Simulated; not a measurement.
# FH6PSi2: one molecule under many settings

Aim: run FH6PSi2 under a spread of inputs, and see what each costs and gives.

Computed with an electronic-structure code, Gaussian basis. Level: the settings change from run to run.

## 1. The relaxed structure

The structure was relaxed beforehand with PBE0-D4 in a triple-zeta def2 set.

SMILES `F[SiH]([SiH3])P`, 10 atoms, charge 0, spin multiplicity 1.

Atoms are counted from 1 here; the program's logs count them from 0.

Bond lengths: F1–Si2 1.609 Å, Si2–Si3 2.341 Å, Si2–P4 2.251 Å, Si2–H5 1.488 Å, Si3–H6 1.488 Å, Si3–H7 1.487 Å, Si3–H8 1.487 Å, P4–H9 1.421 Å, P4–H10 1.423 Å. Angles: F1–Si2–Si3 108.9°, F1–Si2–P4 108.0°, F1–Si2–H5 107.6°, Si3–Si2–P4 113.7°, Si3–Si2–H5 111.7°, P4–Si2–H5 106.7°, Si2–Si3–H6 107.9°, Si2–Si3–H7 112.3°, Si2–Si3–H8 109.4°, H6–Si3–H7 109.1°, H6–Si3–H8 108.9°, H7–Si3–H8 109.3°, Si2–P4–H9 94.7°, Si2–P4–H10 90.8°, H9–P4–H10 93.5°.

## 2. B2GP-PLYP/def2-mTZVPP

in.yaml reads:

```yaml
crystal:
  periodic: [false, false, false]
  atoms:
    - {symbol: F, position_ang: [-1.925794, 1.329142, -0.235081]}
    - {symbol: Si, position_ang: [-0.364936, 0.937653, -0.238771]}
    - {symbol: Si, position_ang: [0.020369, -0.657064, 1.430497]}
    - {symbol: P, position_ang: [0.169656, 0.229397, -2.307809]}
    - {symbol: H, position_ang: [0.411948, 2.184403, 0.001232]}
    - {symbol: H, position_ang: [1.475419, -0.969868, 1.435879]}
    - {symbol: H, position_ang: [-0.377412, -0.169591, 2.778183]}
    - {symbol: H, position_ang: [-0.736742, -1.897370, 1.113384]}
    - {symbol: H, position_ang: [-0.124589, -1.135539, -2.044171]}
    - {symbol: H, position_ang: [1.535282, 0.097736, -1.930343]}
basis:
  gaussian: {orbitals: def2-mTZVPP}
hamiltonian: {xc: {name: B2GP-PLYP}}
```

Started as:

```bash
$ dft run in.yaml --threads 2 --pin off --events-out ev --progress --plain --max-ram 4352MiB
```

The program printed:

```text
Functional definition: B2GP-PLYP
  name "B2GP-PLYP"
  cite "Karton, Tarnopolsky, Lamère, Schatz & Martin, J. Phys. Chem. A 112, 12868 (2008) doi:10.1021/jp801805p"
  cite "Becke, Phys. Rev. A 38, 3098 (1988) doi:10.1103/PhysRevA.38.3098"
  cite "Lee, Yang & Parr, Phys. Rev. B 37, 785 (1988) doi:10.1103/PhysRevB.37.785"
  parameter a = 0.65
  parameter c = 0.36
  exchange = (1 - a)*b88_x + a*exact_x
  correlation = (1 - c)*lyp_c + c*(mp2_os + mp2_ss)
1258 factors; integrals over basis functions are off by at most 1.5e-3 eV
mean field evaluation 1: about -27837.3670 eV, gradient 3.0e1 eV
mean field evaluation 2: about -27837.3743 eV, gradient 3.0e1 eV
mean field evaluation 4: about -27838.9927 eV, gradient 1.8e0 eV
mean field evaluation 8: about -27839.0092 eV, gradient 1.1e-1 eV
mean field evaluation 16: about -27839.0093 eV, gradient 2.6e-5 eV
mean field -27839.00927239 eV, -1023.0647208021 hartree, gradient 7.1e-6 eV, S^2 0.000000; 0 other end points of the search recorded, 0 dependent functions left out
16 core orbitals not correlated: weight in the atoms' cores, before any rotation towards them, 1.000 or more for the frozen orbitals, at most 0.000 for the correlated occupied ones
reference -27839.00940641 eV, -1023.0647257271 hartree; 13, 13 occupied and 106, 106 virtual orbitals, 1258 factors
second order -17.52249238 eV of doubles, -0.00000000 eV of singles
Total energy: -27845.31750366 eV, -1023.2965440256 hartree
```

It took 3.5 s on 2 threads of Arm Neoverse V2, shared host.

## 3. revPBE0/6-31G*

Set apart from the defaults: atoms shaken by 0.15 Å.

in.yaml reads:

```yaml
crystal:
  periodic: [false, false, false]
  atoms:
    - {symbol: F, position_ang: [-1.859910, 1.384625, -0.284800]}
    - {symbol: Si, position_ang: [-0.473477, 1.112067, -0.427800]}
    - {symbol: Si, position_ang: [-0.031366, -0.564286, 1.288176]}
    - {symbol: P, position_ang: [-0.130480, 0.102497, -2.400346]}
    - {symbol: H, position_ang: [0.279957, 2.062308, 0.084869]}
    - {symbol: H, position_ang: [1.685712, -0.755848, 1.519672]}
    - {symbol: H, position_ang: [-0.353127, -0.040918, 2.756266]}
    - {symbol: H, position_ang: [-0.494313, -2.001928, 1.296185]}
    - {symbol: H, position_ang: [-0.161318, -1.263036, -1.896716]}
    - {symbol: H, position_ang: [1.447038, 0.043592, -2.002534]}
basis:
  gaussian: {orbitals: "6-31G*"}
hamiltonian: {xc: {name: revPBE0}}
output: {forces: true}
```

Same command.

The program printed:

```text
Functional definition: revPBE0
  name "revPBE0"
  cite "Zhang & Yang, Phys. Rev. Lett. 80, 890 (1998) doi:10.1103/PhysRevLett.80.890"
  cite "Adamo & Barone, J. Chem. Phys. 110, 6158 (1999) doi:10.1063/1.478522"
  cite "Perdew, Burke & Ernzerhof, Phys. Rev. Lett. 77, 3865 (1996) doi:10.1103/PhysRevLett.77.3865"
  parameter a = 0.25
  parameter kappa = 1.245
  parameter beta = 0.06672455060314922
  exchange = (1 - a)*pbe_x(kappa = kappa, mu = beta*pi^2/3) + a*exact_x
  correlation = pbe_c(beta = beta)
813 factors; integrals over basis functions are off by at most 9.5e-4 eV
mean field evaluation 1: about -27848.5080 eV, gradient 2.8e1 eV
mean field evaluation 2: about -27848.0391 eV, gradient 3.5e1 eV
mean field evaluation 4: about -27849.7670 eV, gradient 4.8e-1 eV
mean field evaluation 8: about -27849.9770 eV, gradient 1.3e-1 eV
mean field evaluation 16: about -27849.9771 eV, gradient 4.1e-5 eV
mean field -27849.97709861 eV, -1023.4677809815 hartree, gradient 4.1e-5 eV, S^2 0.000000; 0 other end points of the search recorded, 0 dependent functions left out
the calculation of the forces begins
reference -27849.97713763 eV, -1023.4677824155 hartree; 29, 29 occupied and 55, 55 virtual orbitals, 813 factors
Total energy: -27849.97713763 eV, -1023.4677824155 hartree
Atom 0 at    -1.859910     1.384625    -0.284800 Å, force   -11.716028     2.933129     0.858675 eV/Å
Atom 1 at    -0.473477     1.112067    -0.427800 Å, force     8.319481    -7.607890    -0.866008 eV/Å
Atom 2 at    -0.031366    -0.564286     1.288176 Å, force     2.636034     0.138478     1.913138 eV/Å
Atom 3 at    -0.130480     0.102497    -2.400346 Å, force     3.312949    -0.651322     0.310128 eV/Å
Atom 4 at     0.279957     2.062308     0.084869 Å, force     2.795298     3.764762     1.025468 eV/Å
Atom 5 at     1.685712    -0.755848     1.519672 Å, force    -2.380960     0.324352    -0.599791 eV/Å
Atom 6 at    -0.353127    -0.040918     2.756266 Å, force     0.009020    -0.309085    -1.306744 eV/Å
Atom 7 at    -0.494313    -2.001928     1.296185 Å, force    -0.138692     0.356605    -0.339981 eV/Å
Atom 8 at    -0.161318    -1.263036    -1.896716 Å, force    -0.453055     0.677867    -0.087185 eV/Å
Atom 9 at     1.447038     0.043592    -2.002534 Å, force    -2.384047     0.373104    -0.907701 eV/Å
Dipole moment:    -0.050680     0.221496    -0.260148 e Å
```

It took 1.9 s on 2 threads of Arm Neoverse V2, shared host.

Largest force 12.108 eV/Å, dipole 1.66 D.

## 4. wB97/def2-mTZVPP

Options: unrestricted orbitals.

in.yaml reads:

```yaml
crystal:
  periodic: [false, false, false]
  atoms:
    - {symbol: F, position_ang: [-1.925794, 1.329142, -0.235081]}
    - {symbol: Si, position_ang: [-0.364936, 0.937653, -0.238771]}
    - {symbol: Si, position_ang: [0.020369, -0.657064, 1.430497]}
    - {symbol: P, position_ang: [0.169656, 0.229397, -2.307809]}
    - {symbol: H, position_ang: [0.411948, 2.184403, 0.001232]}
    - {symbol: H, position_ang: [1.475419, -0.969868, 1.435879]}
    - {symbol: H, position_ang: [-0.377412, -0.169591, 2.778183]}
    - {symbol: H, position_ang: [-0.736742, -1.897370, 1.113384]}
    - {symbol: H, position_ang: [-0.124589, -1.135539, -2.044171]}
    - {symbol: H, position_ang: [1.535282, 0.097736, -1.930343]}
basis:
  gaussian: {orbitals: def2-mTZVPP}
magnetization: {spin_polarized: true, initial_magnetization: 0}
hamiltonian: {xc: {name: wB97}}
```

Same command.

The program printed:

```text
Functional definition: wB97
  name "wB97"
  cite "Chai & Head-Gordon, J. Chem. Phys. 128, 084106 (2008) doi:10.1063/1.2834918"
  cite "Becke, J. Chem. Phys. 107, 8554 (1997) doi:10.1063/1.475007"
  parameter omega = 0.4/bohr
  parameter cx1 = 1.13116
  parameter cx2 = -2.74915
  parameter cx3 = 12.0900
  parameter cx4 = -5.71642
  parameter css1 = -2.55352
  parameter css2 = 11.8926
  parameter css3 = -26.9452
  parameter css4 = 17.0927
  parameter cos1 = 3.99051
  parameter cos2 = -17.0066
  parameter cos3 = 1.07292
  parameter cos4 = 8.88211
  # The coefficients of nought are those of the uniform gas.
  exchange = spin_sum(e_x_unif_sr(omega)*poly(b97_u_x, 1, cx1, cx2, cx3, cx4)) + exact_x_lr(omega)
  correlation = spin_sum(e_c_pw_same_spin*poly(b97_u_same, 1, css1, css2, css3, css4))
      + integral(e_c_pw_opposite_spin*poly(b97_u_opposite, 1, cos1, cos2, cos3, cos4))
1235 factors; their error is unknown
524 factors; integrals over basis functions are off by at most 1.6e-5 eV
mean field evaluation 1: about -27858.7962 eV, gradient 2.3e1 eV
mean field evaluation 2: about -27858.8174 eV, gradient 2.8e1 eV
mean field evaluation 4: about -27860.7273 eV, gradient 4.9e-1 eV
mean field evaluation 8: about -27860.7072 eV, gradient 4.9e-2 eV
mean field -27860.70717419 eV, -1023.8621039859 hartree, gradient 7.8e-5 eV, S^2 0.000000; 0 other end points of the search recorded, 0 dependent functions left out
reference -27860.70716225 eV, -1023.8621035471 hartree; 29, 29 occupied and 106, 106 virtual orbitals, 1235 factors
Total energy: -27860.70716225 eV, -1023.8621035471 hartree
```

Wall time 10 s (2 threads of Arm Neoverse V2, shared host).

⟨S²⟩ 0.000.

## 5. CAM-B3LYP/STO-3G

This run has charge -1, multiplicity 2, atoms shaken by 0.15 Å, a grid of angular degree 23, finite nuclei, high accuracy.

in.yaml reads:

```yaml
crystal:
  periodic: [false, false, false]
  atoms:
    - {symbol: F, position_ang: [-2.083036, 1.209405, -0.436967]}
    - {symbol: Si, position_ang: [-0.415856, 0.968278, -0.432373]}
    - {symbol: Si, position_ang: [0.107511, -0.750234, 1.567812]}
    - {symbol: P, position_ang: [0.167121, 0.324681, -2.403274]}
    - {symbol: H, position_ang: [0.412444, 2.442481, -0.238246]}
    - {symbol: H, position_ang: [1.442031, -0.888377, 1.639538]}
    - {symbol: H, position_ang: [-0.349715, -0.002995, 2.956720]}
    - {symbol: H, position_ang: [-0.641028, -1.861181, 0.886472]}
    - {symbol: H, position_ang: [-0.193282, -1.398781, -2.146792]}
    - {symbol: H, position_ang: [1.803559, -0.149908, -1.751721]}
basis:
  gaussian: {orbitals: STO-3G, final_grid: {core_spheres: 8, valence_spheres: 7, degree: 23}, nuclear_model: gaussian}
total_charge: -1
magnetization: {spin_polarized: true, initial_magnetization: 1}
hamiltonian: {xc: {name: CAM-B3LYP}}
accuracy: high
```

Launched as before.

The program printed:

```text
Functional definition: CAM-B3LYP
  name "CAM-B3LYP"
  cite "Yanai, Tew & Handy, Chem. Phys. Lett. 393, 51 (2004) doi:10.1016/j.cplett.2004.06.011"
  cite "Iikura, Tsuneda, Yanai & Hirao, J. Chem. Phys. 115, 3540 (2001) doi:10.1063/1.1383587"
  cite "Becke, Phys. Rev. A 38, 3098 (1988) doi:10.1103/PhysRevA.38.3098"
  cite "Lee, Yang & Parr, Phys. Rev. B 37, 785 (1988) doi:10.1103/PhysRevB.37.785"
  cite "Vosko, Wilk & Nusair, Can. J. Phys. 58, 1200 (1980) doi:10.1139/p80-159"
  parameter alpha = 0.19
  parameter beta = 0.46
  parameter omega = 0.33/bohr
  parameter ac = 0.81
  # Exact exchange under (alpha + beta erf(omega r))/r, Becke's under what is left of 1/r.
  exchange = (1 - alpha - beta)*b88_x + beta*b88_x_sr(omega) + alpha*exact_x + beta*exact_x_lr(omega)
  correlation = (1 - ac)*vwn5_c + ac*lyp_c
756 factors; integrals over basis functions are off by at most 1.6e-8 eV
294 factors; integrals over basis functions are off by at most 9.4e-10 eV
mean field evaluation 1: about -27514.7833 eV, gradient 1.7e1 eV
mean field evaluation 2: about -27514.0160 eV, gradient 1.9e1 eV
mean field evaluation 4: about -27518.0845 eV, gradient 1.5e0 eV
mean field evaluation 8: about -27518.1153 eV, gradient 3.7e-1 eV
mean field evaluation 16: about -27518.1406 eV, gradient 1.1e-2 eV
mean field evaluation 32: about -27518.1406 eV, gradient 1.1e-6 eV
mean field -27518.14058372 eV, -1011.2730139860 hartree, gradient 7.6e-8 eV, S^2 0.776188; 2 other end points of the search recorded, 0 dependent functions left out
reference -27518.14061157 eV, -1011.2730150096 hartree; 30, 29 occupied and 8, 9 virtual orbitals, 756 factors
Total energy: -27518.14061157 eV, -1011.2730150096 hartree
```

It took 1.6 s on 2 threads of Arm Neoverse V2, shared host.

⟨S²⟩ 0.776.

## 6. CAM-B3LYP/cc-pVDZ

in.yaml reads:

```yaml
crystal:
  periodic: [false, false, false]
  atoms:
    - {symbol: F, position_ang: [-1.925794, 1.329142, -0.235081]}
    - {symbol: Si, position_ang: [-0.364936, 0.937653, -0.238771]}
    - {symbol: Si, position_ang: [0.020369, -0.657064, 1.430497]}
    - {symbol: P, position_ang: [0.169656, 0.229397, -2.307809]}
    - {symbol: H, position_ang: [0.411948, 2.184403, 0.001232]}
    - {symbol: H, position_ang: [1.475419, -0.969868, 1.435879]}
    - {symbol: H, position_ang: [-0.377412, -0.169591, 2.778183]}
    - {symbol: H, position_ang: [-0.736742, -1.897370, 1.113384]}
    - {symbol: H, position_ang: [-0.124589, -1.135539, -2.044171]}
    - {symbol: H, position_ang: [1.535282, 0.097736, -1.930343]}
basis:
  gaussian: {orbitals: cc-pVDZ}
hamiltonian: {xc: {name: CAM-B3LYP}}
```

Same command.

The program printed:

```text
Functional definition: CAM-B3LYP
  name "CAM-B3LYP"
  cite "Yanai, Tew & Handy, Chem. Phys. Lett. 393, 51 (2004) doi:10.1016/j.cplett.2004.06.011"
  cite "Iikura, Tsuneda, Yanai & Hirao, J. Chem. Phys. 115, 3540 (2001) doi:10.1063/1.1383587"
  cite "Becke, Phys. Rev. A 38, 3098 (1988) doi:10.1103/PhysRevA.38.3098"
  cite "Lee, Yang & Parr, Phys. Rev. B 37, 785 (1988) doi:10.1103/PhysRevB.37.785"
  cite "Vosko, Wilk & Nusair, Can. J. Phys. 58, 1200 (1980) doi:10.1139/p80-159"
  parameter alpha = 0.19
  parameter beta = 0.46
  parameter omega = 0.33/bohr
  parameter ac = 0.81
  # Exact exchange under (alpha + beta erf(omega r))/r, Becke's under what is left of 1/r.
  exchange = (1 - alpha - beta)*b88_x + beta*b88_x_sr(omega) + alpha*exact_x + beta*exact_x_lr(omega)
  correlation = (1 - ac)*vwn5_c + ac*lyp_c
944 factors; integrals over basis functions are off by at most 1.3e-3 eV
346 factors; integrals over basis functions are off by at most 1.3e-5 eV
mean field evaluation 1: about -27857.7512 eV, gradient 2.9e1 eV
mean field evaluation 2: about -27857.0885 eV, gradient 3.9e1 eV
mean field evaluation 4: about -27859.2483 eV, gradient 6.6e-1 eV
mean field evaluation 8: about -27859.3738 eV, gradient 5.6e-2 eV
mean field evaluation 16: about -27859.3738 eV, gradient 2.9e-5 eV
mean field -27859.37377915 eV, -1023.8131026219 hartree, gradient 2.9e-5 eV, S^2 0.000000; 0 other end points of the search recorded, 0 dependent functions left out
reference -27859.37391945 eV, -1023.8131077778 hartree; 29, 29 occupied and 69, 69 virtual orbitals, 944 factors
Total energy: -27859.37391945 eV, -1023.8131077778 hartree
```

Wall time 1.9 s (2 threads of Arm Neoverse V2, shared host).

## 7. BHLYP/aug-cc-pVDZ

This run has a grid of angular degree 11, D3(BJ) dispersion.

Edit in.yaml of step 6 so:

```diff
@@ -14,3 +14,4 @@
 basis:
-  gaussian: {orbitals: cc-pVDZ}
-hamiltonian: {xc: {name: CAM-B3LYP}}
+  gaussian: {orbitals: aug-cc-pVDZ, final_grid: {core_spheres: 5, valence_spheres: 4, degree: 11}}
+hamiltonian: {xc: {name: BHLYP}, dispersion: d3bj}
+output: {forces: true}
```

Launched as before.

The program printed:

```text
Functional definition: BHLYP
  name "BHLYP"
  cite "Becke, J. Chem. Phys. 98, 1372 (1993) doi:10.1063/1.464304"
  cite "Becke, Phys. Rev. A 38, 3098 (1988) doi:10.1103/PhysRevA.38.3098"
  cite "Lee, Yang & Parr, Phys. Rev. B 37, 785 (1988) doi:10.1103/PhysRevB.37.785"
  parameter a = 0.5
  exchange = (1 - a)*b88_x + a*exact_x
  correlation = lyp_c
1547 factors; integrals over basis functions are off by at most 9.1e-4 eV
mean field evaluation 1: about -27857.4714 eV, gradient 3.0e1 eV
mean field evaluation 2: about -27857.4495 eV, gradient 3.4e1 eV
mean field evaluation 4: about -27859.1345 eV, gradient 6.4e-1 eV
mean field evaluation 8: about -27859.2251 eV, gradient 5.6e-2 eV
mean field evaluation 16: about -27859.2251 eV, gradient 3.4e-5 eV
mean field -27859.22513961 eV, -1023.8076402196 hartree, gradient 3.4e-5 eV, S^2 0.000000; 0 other end points of the search recorded, 0 dependent functions left out
the calculation of the forces begins
reference -27859.22536090 eV, -1023.8076483518 hartree; 29, 29 occupied and 129, 129 virtual orbitals, 1547 factors
Total energy: -27859.61437044 eV, -1023.8219441890 hartree
Atom 0 at    -1.925794     1.329142    -0.235081 Å, force    -1.150419     0.281980     0.013134 eV/Å
Atom 1 at    -0.364936     0.937653    -0.238771 Å, force     1.105311    -0.119793     0.149701 eV/Å
Atom 2 at     0.020369    -0.657064     1.430497 Å, force     0.029042    -0.109374     0.067924 eV/Å
Atom 3 at     0.169656     0.229397    -2.307809 Å, force     0.071383    -0.077199    -0.090488 eV/Å
Atom 4 at     0.411948     2.184403     0.001232 Å, force    -0.029750    -0.037142    -0.018190 eV/Å
Atom 5 at     1.475419    -0.969868     1.435879 Å, force    -0.025229     0.019120     0.002747 eV/Å
Atom 6 at    -0.377412    -0.169591     2.778183 Å, force    -0.001779     0.007776    -0.044591 eV/Å
Atom 7 at    -0.736742    -1.897370     1.113384 Å, force     0.004482     0.040757     0.005377 eV/Å
Atom 8 at    -0.124589    -1.135539    -2.044171 Å, force    -0.040047    -0.029578    -0.044249 eV/Å
Atom 9 at     1.535282     0.097736    -1.930343 Å, force     0.037007     0.023453    -0.041366 eV/Å
Dipole moment:     0.306180    -0.168729     0.111112 e Å
```

It took 3.4 s on 2 threads of Arm Neoverse V2, shared host.

Largest force 1.185 eV/Å, dipole 1.76 D.

## 8. wB97/ANO-RCC-VTZP

This run has unrestricted orbitals.

Edit in.yaml of step 7 so:

```diff
@@ -14,4 +14,5 @@
 basis:
-  gaussian: {orbitals: aug-cc-pVDZ, final_grid: {core_spheres: 5, valence_spheres: 4, degree: 11}}
-hamiltonian: {xc: {name: BHLYP}, dispersion: d3bj}
+  gaussian: {orbitals: ANO-RCC-VTZP}
+magnetization: {spin_polarized: true, initial_magnetization: 0}
+hamiltonian: {xc: {name: wB97}}
 output: {forces: true}
```

Same command.

The program printed:

```text
Functional definition: wB97
  name "wB97"
  cite "Chai & Head-Gordon, J. Chem. Phys. 128, 084106 (2008) doi:10.1063/1.2834918"
  cite "Becke, J. Chem. Phys. 107, 8554 (1997) doi:10.1063/1.475007"
  parameter omega = 0.4/bohr
  parameter cx1 = 1.13116
  parameter cx2 = -2.74915
  parameter cx3 = 12.0900
  parameter cx4 = -5.71642
  parameter css1 = -2.55352
  parameter css2 = 11.8926
  parameter css3 = -26.9452
  parameter css4 = 17.0927
  parameter cos1 = 3.99051
  parameter cos2 = -17.0066
  parameter cos3 = 1.07292
  parameter cos4 = 8.88211
  # The coefficients of nought are those of the uniform gas.
  exchange = spin_sum(e_x_unif_sr(omega)*poly(b97_u_x, 1, cx1, cx2, cx3, cx4)) + exact_x_lr(omega)
  correlation = spin_sum(e_c_pw_same_spin*poly(b97_u_same, 1, css1, css2, css3, css4))
      + integral(e_c_pw_opposite_spin*poly(b97_u_opposite, 1, cos1, cos2, cos3, cos4))
1590 factors; their error is unknown
603 factors; integrals over basis functions are off by at most 4.4e-5 eV
mean field evaluation 1: about -27917.8654 eV, gradient 2.3e1 eV
mean field evaluation 2: about -27918.0474 eV, gradient 2.6e1 eV
mean field evaluation 4: about -27919.8420 eV, gradient 5.5e-1 eV
mean field evaluation 8: about -27919.7878 eV, gradient 8.3e-2 eV
mean field -27919.78784255 eV, -1026.0332785020 hartree, gradient 8.4e-5 eV, S^2 0.000000; 0 other end points of the search recorded, 0 dependent functions left out
the calculation of the forces begins
reference -27919.78782668 eV, -1026.0332779187 hartree; 29, 29 occupied and 187, 187 virtual orbitals, 1590 factors
Total energy: -27919.78782668 eV, -1026.0332779187 hartree
Relativity: scalar
Atom 0 at    -1.925794     1.329142    -0.235081 Å, force    -0.522080     0.123664     0.009485 eV/Å
Atom 1 at    -0.364936     0.937653    -0.238771 Å, force     0.581537    -0.097630    -0.094018 eV/Å
Atom 2 at     0.020369    -0.657064     1.430497 Å, force     0.009800    -0.046846     0.026019 eV/Å
Atom 3 at     0.169656     0.229397    -2.307809 Å, force     0.074579    -0.116334     0.225200 eV/Å
Atom 4 at     0.411948     2.184403     0.001232 Å, force    -0.039172    -0.057636    -0.005256 eV/Å
Atom 5 at     1.475419    -0.969868     1.435879 Å, force    -0.055715     0.013523    -0.003727 eV/Å
Atom 6 at    -0.377412    -0.169591     2.778183 Å, force     0.014619    -0.006703    -0.077265 eV/Å
Atom 7 at    -0.736742    -1.897370     1.113384 Å, force     0.030281     0.055420     0.007204 eV/Å
Atom 8 at    -0.124589    -1.135539    -2.044171 Å, force     0.016924     0.119083    -0.037884 eV/Å
Atom 9 at     1.535282     0.097736    -1.930343 Å, force    -0.110774     0.013459    -0.049757 eV/Å
Dipole moment:     0.289455    -0.165885     0.114699 e Å
```

It took 39 s on 2 threads of Arm Neoverse V2, shared host; peak memory 0.89 GiB.

Largest force 0.597 eV/Å, dipole 1.69 D, ⟨S²⟩ 0.000.

(Part 1 of 2 ends here.)
